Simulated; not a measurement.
# Diffusion barrier of Fe in AlGaAs2, part 2 of 4

How high is the barrier in AlGaAs2 when Fe trades places with a neighbouring Ga vacancy? Supercell of 16 sites; relaxed ends, then a climbing-image band.

DFT PBE, scalar-relativistic, plane waves, PAW. The steps go on from the part before.

**3. More of the same log: Fe on a Ga site beside a Ga vacancy, charge +0, atoms relaxed**

Output, continued:

```text
SCF iter   1: F=—  HF=-53047.804140 eV  |F-HF|=—  |Δ(HF+E_count)|=         —  Δρ=6.50e-4 (↑6.50e-4 ↓6.34e-4)  dr2=2.40e-3  dr2_m=5.86e-4  M=3.500 μB ∫|m|=4.314 μB  β_m=0.65  ethr=1.29e-5  ⟨swp⟩=3.0  Hψ=1099  notcnv=0  defer=82
preconditioner: auto → Resta (q_TF=auto, 2.398 Å⁻¹)  ε∞=4.0  [insulator: Δε(μ)=0.090 eV  Ē_g=10.267 eV  σ=0.020 eV  W_gap=1.00  n_scr=88 (ndim 8)  ℏωp=17.7 eV  f_vac=0.066  D(μ)=0.08/eV (n_scr^D=0)  ε∞_Penn≈4.0]
spin=Collinear: Resta preconditioning applied to the charge; magnetization (m = ρ↑ − ρ↓) channel mixes plain (no charge-response kernel on spin).
SCF iter   2: F=—  HF=-53047.804081 eV  |F-HF|=—  |Δ(HF+E_count)|=   5.86e-5  Δρ=3.09e-4 (↑2.38e-4 ↓3.09e-4)  dr2=5.85e-4  dr2_m=7.37e-5  M=3.500 μB ∫|m|=4.315 μB  β_m=0.61  ethr=1.38e-6  ⟨swp⟩=2.0  Hψ=1286  notcnv=0  defer=82
SCF iter   3: F=—  HF=-53047.804364 eV  |F-HF|=—  |Δ(HF+E_count)|=   2.83e-4  Δρ=2.30e-4 (↑2.30e-4 ↓1.14e-4)  dr2=1.15e-4  dr2_m=6.94e-5  M=3.501 μB ∫|m|=4.317 μB  β_m=0.59  ethr=3.36e-7  ⟨swp⟩=2.0  Hψ=1187  notcnv=0  defer=82
SCF iter   4: F=—  HF=-53047.804347 eV  |F-HF|=—  |Δ(HF+E_count)|=   1.72e-5  Δρ=9.02e-5 (↑4.35e-5 ↓9.02e-5)  dr2=3.06e-5  dr2_m=1.30e-5  M=3.501 μB ∫|m|=4.318 μB  β_m=0.80  ethr=6.62e-8  ⟨swp⟩=2.0  Hψ=1177  notcnv=0  defer=82
SCF iter   5: F=—  HF=-53047.804389 eV  |F-HF|=—  |Δ(HF+E_count)|=   4.24e-5  Δρ=5.29e-5 (↑5.29e-5 ↓2.05e-5)  dr2=4.39e-6  dr2_m=3.76e-6  M=3.501 μB ∫|m|=4.320 μB  β_m=0.89  ethr=1.76e-8  ⟨swp⟩=2.3  Hψ=1167  notcnv=0  defer=82
SCF iter   6: F=—  HF=-53047.804389 eV  |F-HF|=—  |Δ(HF+E_count)|=   8.67e-7  Δρ=1.74e-5 (↑1.74e-5 ↓6.40e-6)  dr2=2.26e-6  dr2_m=1.91e-7  M=3.501 μB ∫|m|=4.321 μB  β_m=0.79  ethr=2.52e-9  ⟨swp⟩=2.0  Hψ=1161  notcnv=0  defer=82
SCF iter   7: F=—  HF=-53047.804388 eV  |F-HF|=—  |Δ(HF+E_count)|=   9.16e-7  Δρ=5.33e-6 (↑5.33e-6 ↓2.04e-6)  dr2=1.30e-7  dr2_m=1.93e-8  M=3.501 μB ∫|m|=4.321 μB  β_m=0.81  ethr=1.30e-9  ⟨swp⟩=2.0  Hψ=1140  notcnv=0  defer=82
SCF iter   8: F=—  HF=-53047.804388 eV  |F-HF|=—  |Δ(HF+E_count)|=   2.50e-8  Δρ=1.11e-6 (↑5.13e-7 ↓1.11e-6)  dr2=5.67e-9  dr2_m=1.16e-9  M=3.501 μB ∫|m|=4.321 μB  β_m=0.78  ethr=7.45e-11  ⟨swp⟩=2.0  Hψ=1164  notcnv=0  defer=82
SCF iter   9: F=-53047.804388 eV  HF=-53047.804388 eV  |F-HF|=5.73e-8  |Δ(HF+E_count)|=   9.06e-9  Δρ=2.75e-6 (↑7.36e-7 ↓2.75e-6)  dr2=6.25e-8  dr2_m=3.75e-9  M=3.501 μB ∫|m|=4.321 μB  ethr=3.26e-12  ⟨swp⟩=10.5  Hψ=4122  notcnv=0
SCF 8 converged in 9 iterations: F = -53047.804388 eV  dr2 = 6.25e-8
relax step   8: F+E_penalty+E_count = -53047.80438754 eV  Δ(F+E_penalty+E_count) = -3.965e-3 eV  max|allowed force component| = 1.403e-2 eV/Å  Δτ_max = 0.0242 Å  (9 SCF iters, accepted)
SCF converged after 9 iterations
Magnetization: 3.5006 μB (88.7503 up, 85.2497 down)
Absolute magnetization: 4.3280 μB (∫|ρ↑−ρ↓|, with the PAW one-centre terms)
Spin contamination: 0.4172 ħ² per cell (⟨S²⟩ above its minimum at these occupations)
Per-site moments (μB) at R_I (Å): [(-0.002088869063322168, 1.0240621370074652), (0.01676251821512894, 1.020623591038935), (0.020925411488556173, 1.006616777677629), (0.02092541148855706, 1.006616777677629), (2.8063369117470702, 0.9551128961597498), (0.021557432187067786, 1.02399843980868), (0.021557432187067235, 1.0239984398086799), (0.039633401927602695, 1.0239984398086799), (0.03269089833866237, 1.0057826579969662), (0.029950034312855336, 0.9551128961597498), (0.029950034312855714, 0.9551128961597501), (0.029123220851053403, 1.0021223797712904), (-0.13321434880447303, 1.006616777677629), (0.003329388411497045, 1.0168715949483915), (0.0033293884114969107, 1.0168715949483915)]
Free energy (F): -53047.804388 eV
Harris-Foulkes:  -53047.804388 eV  (|F-HF|=5.73e-8)
Internal energy: -53047.804358 eV  (E = F + TS)
E sigma→0 (E₀):  -53047.804373 eV
Entropy (-TS):   -0.000030 eV (-0.002 meV/atom)
Fermi energy:    6.263945 eV
--- Per-component energies (eV) ---
  E_band       = -2816.248647
  E_kinetic    = 1483.347880
  E_local      = -26039.821490  (includes V_loc(G=0)·N_el)
  E_nonlocal   = -4250.486356
  E_hartree    = 13140.547096
  E_xc         = -1039.863110
  E_vxc        = -1005.548132  (∫ρ·V_xc dr)
  E_paw        = -21898.066737  (= ΣΔE_a)
  E_vpaw       = 715.144704  (= ΣTr[D̂ρ^β])
  E_aug_tail   = 0.000699  (compensation charges beyond the density's cutoff)
  E_ewald      = -14443.462340
  E_smearing   = -0.000030  (= −TS)
  E_closure    = 0.000000  (closes the sum)
  Σ components = -53047.804388   (vs F -53047.804388, Δ=0.00e0)
--- Forces (eV/Å), atoms counted from 1 ---
  atom   1  Al    -0.00000000     0.00462073     0.01173685
  atom   2  Al    -0.00000000    -0.00148192    -0.00401963
  atom   3  Al     0.00339492     0.00388763     0.00495162
  atom   4  Al    -0.00339492     0.00388763     0.00495162
  atom   5  Fe    -0.00000000    -0.01402803     0.00408099
  atom   6  Ga    -0.00687710     0.00373985    -0.00099416
  atom   7  Ga     0.00687710     0.00373985    -0.00099416
  atom   8  As     0.00000000     0.00007516    -0.01112350
  atom   9  As     0.00000000     0.00339190    -0.00123053
  atom  10  As     0.00231834     0.00435276    -0.00907652
  atom  11  As    -0.00231834     0.00435276    -0.00907652
  atom  12  As     0.00000000     0.00644227    -0.00542869
  atom  13  As     0.00000000    -0.00958123     0.00898986
  atom  14  As     0.00172353    -0.00668037     0.00360436
  atom  15  As    -0.00172353    -0.00668037     0.00360436
  max |Σ_I F_I| component: 3.86e-5 eV/Å
--- Band table (eV; the first three rows and the last of 6) ---
  k-point 0 ↑: bands = ["-82.9108", "-49.2096", "-48.8474", "-48.8205", "-29.3397", "-29.3289", "-29.3051", "-29.3007", "-29.2904", "-29.2801", "-29.1913", "-29.1905", "-29.1901", "-29.1894", "-28.7654", "-28.7648", "-28.7419", "-28.7381", "-28.7329", "-28.7009", "-28.6790", "-28.6748", "-28.6262", "-28.6231", "-28.6173", "-28.6108", "-28.6100", "-28.6087", "-28.6069", "-28.5945", "-28.5943", "-28.5840", "-28.5839", "-28.5753", "-28.5750", "-28.5534", "-28.5526", "-28.5505", "-28.5500", "-28.5186", "-28.5110", "-28.4813", "-28.4714", "-28.4710", "-8.4415", "-8.4321", "-8.4248", "-8.4214", "-8.3995", "-8.3781", "-8.3597", "-8.3485", "-8.3479", "-8.3335", "-5.6522", "-4.8101", "-4.4472", "-4.3340", "-4.2106", "-3.8801", "-3.8459", "-3.7387", "0.1197", "0.5821", "0.6692", "0.7119", "0.8806", "1.5361", "2.6013", "2.6758", "2.7191", "2.8167", "2.9648", "3.4310", "3.6465", "3.7564", "4.0656", "4.1571", "4.2331", "4.2488", "4.4737", "4.5675", "5.1181", "5.2016", "5.3940", "5.4984", "5.6779", "5.8855", "6.3066", "6.6347", "7.6331", "7.9172", "8.1543", "8.2100", "8.2681", "8.4382", "8.5563", "8.9484", "9.3917", "9.7326", "10.3676", "10.4739", "10.5565", "10.6682", "10.7818", "11.1234", "11.3909"]
  k-point 1 ↑: bands = ["-82.9108", "-49.2096", "-48.8474", "-48.8205", "-29.3397", "-29.3290", "-29.3051", "-29.3007", "-29.2904", "-29.2801", "-29.1913", "-29.1905", "-29.1901", "-29.1894", "-28.7654", "-28.7648", "-28.7419", "-28.7381", "-28.7329", "-28.7009", "-28.6790", "-28.6748", "-28.6262", "-28.6231", "-28.6173", "-28.6108", "-28.6100", "-28.6087", "-28.6069", "-28.5944", "-28.5944", "-28.5840", "-28.5840", "-28.5751", "-28.5751", "-28.5530", "-28.5529", "-28.5503", "-28.5502", "-28.5186", "-28.5110", "-28.4813", "-28.4714", "-28.4710", "-8.4319", "-8.4301", "-8.4249", "-8.4214", "-8.4074", "-8.3801", "-8.3563", "-8.3533", "-8.3452", "-8.3366", "-5.3765", "-4.9415", "-4.6599", "-4.3819", "-4.2549", "-3.9702", "-3.8060", "-3.7885", "0.4102", "0.6992", "1.0691", "1.1598", "1.6472", "1.9108", "2.4749", "2.6003", "2.7223", "2.8585", "2.9138", "3.0718", "3.1614", "3.2755", "3.4577", "3.8062", "4.0552", "4.1227", "4.2005", "4.4240", "4.6221", "4.8219", "4.9708", "5.0878", "5.3096", "5.7926", "6.0458", "6.6775", "7.2430", "8.6510", "8.8037", "8.9289", "9.0460", "9.5440", "9.7967", "10.0784", "10.1579", "10.2896", "10.6536", "10.8442", "11.1104", "11.2311", "11.3946", "11.5465", "11.6830"]
  k-point 2 ↑: bands = ["-82.9108", "-49.2096", "-48.8474", "-48.8205", "-29.3397", "-29.3289", "-29.3051", "-29.3007", "-29.2904", "-29.2801", "-29.1913", "-29.1905", "-29.1901", "-29.1894", "-28.7654", "-28.7648", "-28.7419", "-28.7381", "-28.7329", "-28.7009", "-28.6790", "-28.6748", "-28.6262", "-28.6231", "-28.6173", "-28.6108", "-28.6100", "-28.6087", "-28.6069", "-28.5945", "-28.5943", "-28.5840", "-28.5839", "-28.5753", "-28.5750", "-28.5534", "-28.5526", "-28.5505", "-28.5500", "-28.5186", "-28.5110", "-28.4813", "-28.4714", "-28.4710", "-8.4419", "-8.4320", "-8.4243", "-8.4216", "-8.3994", "-8.3781", "-8.3598", "-8.3485", "-8.3479", "-8.3335", "-5.3757", "-4.9806", "-4.6306", "-4.3724", "-4.2298", "-3.9943", "-3.8596", "-3.7140", "0.2255", "0.7232", "1.0469", "1.1407", "1.6543", "1.8839", "2.5618", "2.6481", "2.7659", "2.9074", "2.9356", "3.0137", "3.0739", "3.2838", "3.7692", "3.7706", "4.0353", "4.3428", "4.4186", "4.4884", "4.6545", "4.6822", "4.8097", "5.2715", "5.3272", "5.4930", "5.5917", "6.6600", "7.4176", "8.3362", "8.8043", "8.9340", "8.9730", "9.4682", "9.9100", "10.0449", "10.3132", "10.4565", "10.5524", "10.8666", "10.9644", "11.2586", "11.3250", "11.5025", "11.6769"]
  k-point 2 ↓: bands = ["-79.6438", "-45.7884", "-45.7758", "-45.7306", "-29.3267", "-29.3142", "-29.2926", "-29.2883", "-29.2824", "-29.2731", "-29.1861", "-29.1853", "-29.1851", "-29.1841", "-28.7572", "-28.7570", "-28.7566", "-28.7357", "-28.7292", "-28.7250", "-28.7209", "-28.7192", "-28.6183", "-28.6156", "-28.6115", "-28.6113", "-28.6099", "-28.6036", "-28.6027", "-28.5939", "-28.5937", "-28.5833", "-28.5832", "-28.5746", "-28.5743", "-28.5525", "-28.5516", "-28.5494", "-28.5490", "-28.5086", "-28.5008", "-28.4758", "-28.4647", "-28.4628", "-8.4317", "-8.4205", "-8.4186", "-8.4136", "-8.3910", "-8.3689", "-8.3526", "-8.3416", "-8.3415", "-8.3277", "-5.3301", "-4.9451", "-4.5772", "-4.3400", "-4.2281", "-4.0472", "-3.7814", "-3.6805", "0.3023", "0.7967", "1.1516", "1.1898", "1.8560", "2.0955", "2.9446", "3.0010", "3.0316", "3.4104", "3.5149", "3.5762", "3.7260", "3.9516", "4.2035", "4.4851", "4.5899", "4.6047", "4.7163", "4.8799", "4.8841", "5.4570", "5.7729", "6.2213", "6.3636", "6.6325", "6.7188", "7.0379", "7.8387", "8.4008", "8.8733", "8.9790", "9.0205", "9.5343", "9.9358", "10.2163", "10.4395", "10.5967", "10.7605", "10.9359", "11.0415", "11.3249", "11.3786", "11.5733", "11.7624"]
--- Relaxed structure (8 steps of the walk, 7 accepted, 0 SCFs on fresh bases) ---
  F+E_penalty+E_count = -53047.80438754 eV   max|allowed force component| = 1.403e-2 eV/Å
  atoms:
    - { symbol: Al, position: [1.0058488070111984, 1.0072456779523589, 1.0072456779523589] }
    - { symbol: Al, position: [0.9947906267562047, 0.5020804269062595, 0.5020804269062595] }
    - { symbol: Al, position: [0.4827983313530415, 0.4992827462357535, 1.0053060262713716] }
    - { symbol: Al, position: [0.4827983313530416, 1.0053060262713718, 0.49928274623575364] }
    - { symbol: Fe, position: [0.47780210161268505, 0.5194599215675105, 0.5194599215675105] }
    - { symbol: Ga, position: [0.012960615756969357, 0.009858645334434368, 0.4695539533105413] }
    - { symbol: Ga, position: [0.012960615756969385, 0.46955395331054123, 0.009858645334434368] }
    - { symbol: As, position: [0.1917063127349421, 0.09957278886795326, 0.09957278886795327] }
    - { symbol: As, position: [0.11044713103350579, 0.631392059617651, 0.631392059617651] }
    - { symbol: As, position: [0.6284653949412833, 0.5511342154699932, 0.18076732904104492] }
    - { symbol: As, position: [0.6284653949412832, 0.1807673290410448, 0.5511342154699931] }
    - { symbol: As, position: [0.6180508541734978, 0.6324624784969384, 0.6324624784969384] }
    - { symbol: As, position: [0.6311330718916438, 0.13267675086744876, 0.13267675086744876] }
    - { symbol: As, position: [0.11080512249186722, 0.1287279945859272, 0.6303168197748146] }
    - { symbol: As, position: [0.11080512249186716, 0.6303168197748146, 0.12872799458592715] }
--- Löwdin populations: 15 sites ---
  site symbol       q [e]    m [muB]
     0     Al      2.6423    -0.0059
     1     Al      2.6227     0.0326
     2     Al      2.6360     0.0513
     3     Al      2.6360     0.0513
     4     Fe     15.2311     2.9703
     5     Ga     12.9594     0.0447
     6     Ga     12.9594     0.0447
     7     As     15.1633     0.0839
     8     As     15.2388     0.1050
     9     As     15.1273     0.1421
    10     As     15.1273     0.1421
    11     As     15.4134     0.0982
    12     As     15.2193    -0.3325
    13     As     15.2542     0.0052
    14     As     15.2542     0.0052
  spilling = 0.002960 (of n_electrons = 174.000000)
```

Run time: 2.1 min. Hardware: 4 threads of Intel Xeon at 2.70GHz, shared host; peak memory 1.3 GiB.

The steps of the relaxation:

```
step  energy from step 1 (eV/cell)  largest force component (eV/Å)
   1                        0.0000                          0.7766
   2                       -0.2322                          0.4596
   3                       -0.3389                          0.3669
   4                       -0.3869                          0.4257
   5                       -0.4496                          0.1927
   6                       -0.4624                          0.0948
  7x                       -0.4618                          0.2044
   8                       -0.4664                          0.0140
```

Step 1 is the start. 1 step was tried and not accepted (7; marked x where the table lists them).

The largest move, 0.54 Å, is shared by several atoms, As11 among them.

Total moment 3.50 μB. The largest moments inside atomic spheres (μB): Fe5 (2.81).

For the maps the cell is shifted so that the defect's site lies at its middle.

Density in a lattice plane of the grid's cell (edges 8.11 and 8.11 Å, at 0.478 of the third edge), which holds Al and Fe.

Ten even steps from '0' (0.03 e/Å³) to '9' (26.87 e/Å³):
```
272000000000000000000000
000000000000000000000000
000000000000000000000000
000000000000000000000000
000000000000000000000000
000000000000000000000000
000000000000000000000000
000000000000000000000000
000000000014410000000000
000000000004961000000000
000000000000341000000000
000000000000000000000000
000000000000000000000000
000000000000000000000000
000000000000000000000000
000000000000000341000000
000000000000000143000000
000000000000000001000000
000000000000000000000000
650000000000000000000001
```
Columns run along the first of these edges and rows up along the second, over one cell in 24 and 20 even steps from the bottom left corner. Atoms in the plane (fractional): Al at (0.02, 0.48), Al at (0.51, 0.98), Fe at (0.50, 0.50).

ELF in the same plane.

Ten even steps from '0' (0.03) to '9' (0.87):
```
000223345640100354333322
211222111232212332100122
333322100013799863100013
566664200003689986310002
567776521012578887631002
567777753112467777764213
687766774111257766787534
589877774123224777789853
059987775237742477789950
203887664237984136678850
110355433213675212344540
222333211111232111111123
789863100013333332100013
689986300013677776410003
578887531013666567641002
567777764224676324774212
467767788534787523687423
247777799843699865688522
123677789940069987788421
001356678940204887676420
```
Columns run along the first of these edges and rows up along the second, over one cell in 24 and 20 even steps from the bottom left corner. Atoms in the plane (fractional): Al at (0.02, 0.48), Al at (0.51, 0.98), Fe at (0.50, 0.50).

Both are smooth fields of the valence electrons: close to the nuclei they are not physical.

Spin density (up less down) in a lattice plane of the grid's cell (edges 8.11 and 8.11 Å, at 0.478 of the third edge), which holds Al and Fe.

Values in e/Å³, 12 rows by 12 columns:
```
 0.00  0.00  0.00  0.00  0.00  0.00  0.00  0.00  0.01  0.00  0.00  0.01
 0.01  0.01  0.00  0.00  0.00  0.00  0.00  0.01  0.01  0.00  0.00  0.00
 0.00  0.01  0.01  0.00  0.01  0.01  0.00  0.00  0.01  0.00  0.00  0.00
 0.01  0.01  0.01  0.00  0.02  0.06  0.03  0.00  0.00  0.01  0.00  0.00
 0.01  0.01  0.01  0.00  0.01  0.42  0.56  0.04  0.00  0.00  0.01  0.01
 0.00  0.00  0.00  0.00  0.01  0.40  5.37  0.78  0.03  0.00  0.00  0.00
 0.00  0.00  0.00  0.00  0.00  0.04  0.38  0.57  0.07  0.01  0.00  0.00
 0.00  0.00  0.00  0.00  0.00  0.00  0.00 -0.01  0.01  0.00  0.00  0.00
 0.00  0.00  0.00  0.00  0.00  0.00 -0.01 -0.02 -0.01  0.00  0.00  0.00
 0.00  0.00  0.00  0.00  0.00  0.00  0.00  0.00  0.00  0.01  0.01  0.00
 0.00  0.00  0.00  0.00  0.00  0.00  0.01  0.01  0.01  0.02  0.02  0.01
 0.00  0.00  0.00  0.00  0.00  0.00  0.00  0.01  0.01  0.01  0.01  0.01
```
Columns run along the first of these edges and rows up along the second, over one cell in 12 and 12 even steps from the bottom left corner. Atoms in the plane (fractional): Al at (0.02, 0.48), Al at (0.51, 0.98), Fe at (0.50, 0.50).

The highest ELF values outside the cores: 0.93 on the Al–As line, 1.1 Å from Al; 0.83 beside As, off the lines to its neighbours, 1.3 Å from As; 0.77 on the As–Ga line, 1.2 Å from As.

**4. The cell after the jump, relaxed**

Fe now sits on the site that was empty.

File input.yaml:

```yaml
crystal:
  lattice:
    - [0.0, 4.684829916, 6.6239081436]
    - [-4.0571817197, -2.342414958, 6.6239081436]
    - [4.0571817197, -2.342414958, 6.6239081436]
  atoms:
    - { symbol: Al, position: [0.9997345872, 0.9997345872, 0.9997345872] }
    - { symbol: Al, position: [0.9997345872, 0.4997345872, 0.4997345872] }
    - { symbol: Al, position: [0.4997345872, 0.4997345872, 0.9997345872] }
    - { symbol: Al, position: [0.4997345872, 0.9997345872, 0.4997345872] }
    - { symbol: Fe, position: [0.5001661657, 0.0001661657, 1.0001661657], spin: 3.09 }
    - { symbol: Ga, position: [0.0001661657, 0.0001661657, 0.5001661657] }
    - { symbol: Ga, position: [0.0001661657, 0.5001661657, 0.0001661657] }
    - { symbol: As, position: [0.124638629, 0.124638629, 0.124638629] }
    - { symbol: As, position: [0.124638629, 0.624638629, 0.624638629] }
    - { symbol: As, position: [0.624638629, 0.624638629, 0.124638629] }
    - { symbol: As, position: [0.624638629, 0.124638629, 0.624638629] }
    - { symbol: As, position: [0.6254616181, 0.6254616181, 0.6254616181] }
    - { symbol: As, position: [0.6254616181, 0.1254616181, 0.1254616181], spin: -0.15 }
    - { symbol: As, position: [0.1254616181, 0.1254616181, 0.6254616181] }
    - { symbol: As, position: [0.1254616181, 0.6254616181, 0.1254616181] }
basis:
  ecutwfc: 420
  xc_grid: 2
kpoints:
  mp_grid: { grid: [2, 2, 2], shift: [0.5, 0.5, 0.5] }
hamiltonian:
  xc: pbe
scf:
  occupations: { method: gaussian, width: 0.02 }
output:
  forces: true
  stress: false
  eigenvalues: true
  populations: true
  write_density: true
  write_potential: true
  elf: true
  volumetric_format: npy
magnetization:
  spin_polarized: true
relax:
  adjacent_minimum: "off"
  f_tol: 0.02
  max_steps: 60
```

On the command line:

```bash
$ dft run input.yaml --threads 4 --pin off --max-ram 10240MiB --backend cpu --events-out ev --progress --plain --runs-dir out
```

The log of the run, cut to the lines that bear on the results:

```text
Warning: RAYON_NUM_THREADS=4 ignored (pool sized by the plan → 4); use --threads N
[...]
[... 4 set-up lines as earlier in the session ...]
[...]
relax step   7: F+E_penalty+E_count = -53047.80029953 eV  Δ(F+E_penalty+E_count) = +3.571e-4 eV  max|allowed force component| = 1.917e-1 eV/Å  Δτ_max = 0.0480 Å  (8 SCF iters, dr2 threshold 1.74e-6 eV, rejected (line search))
SCF iter   1: F=—  HF=-53047.804244 eV  |F-HF|=—  |Δ(HF+E_count)|=         —  Δρ=5.74e-4 (↑5.74e-4 ↓5.53e-4)  dr2=2.22e-3  dr2_m=3.07e-4  M=3.500 μB ∫|m|=4.314 μB  β_m=0.65  ethr=1.20e-5  ⟨swp⟩=3.0  Hψ=1115  notcnv=0  defer=82
```

(Part 2 of 4 ends here.)
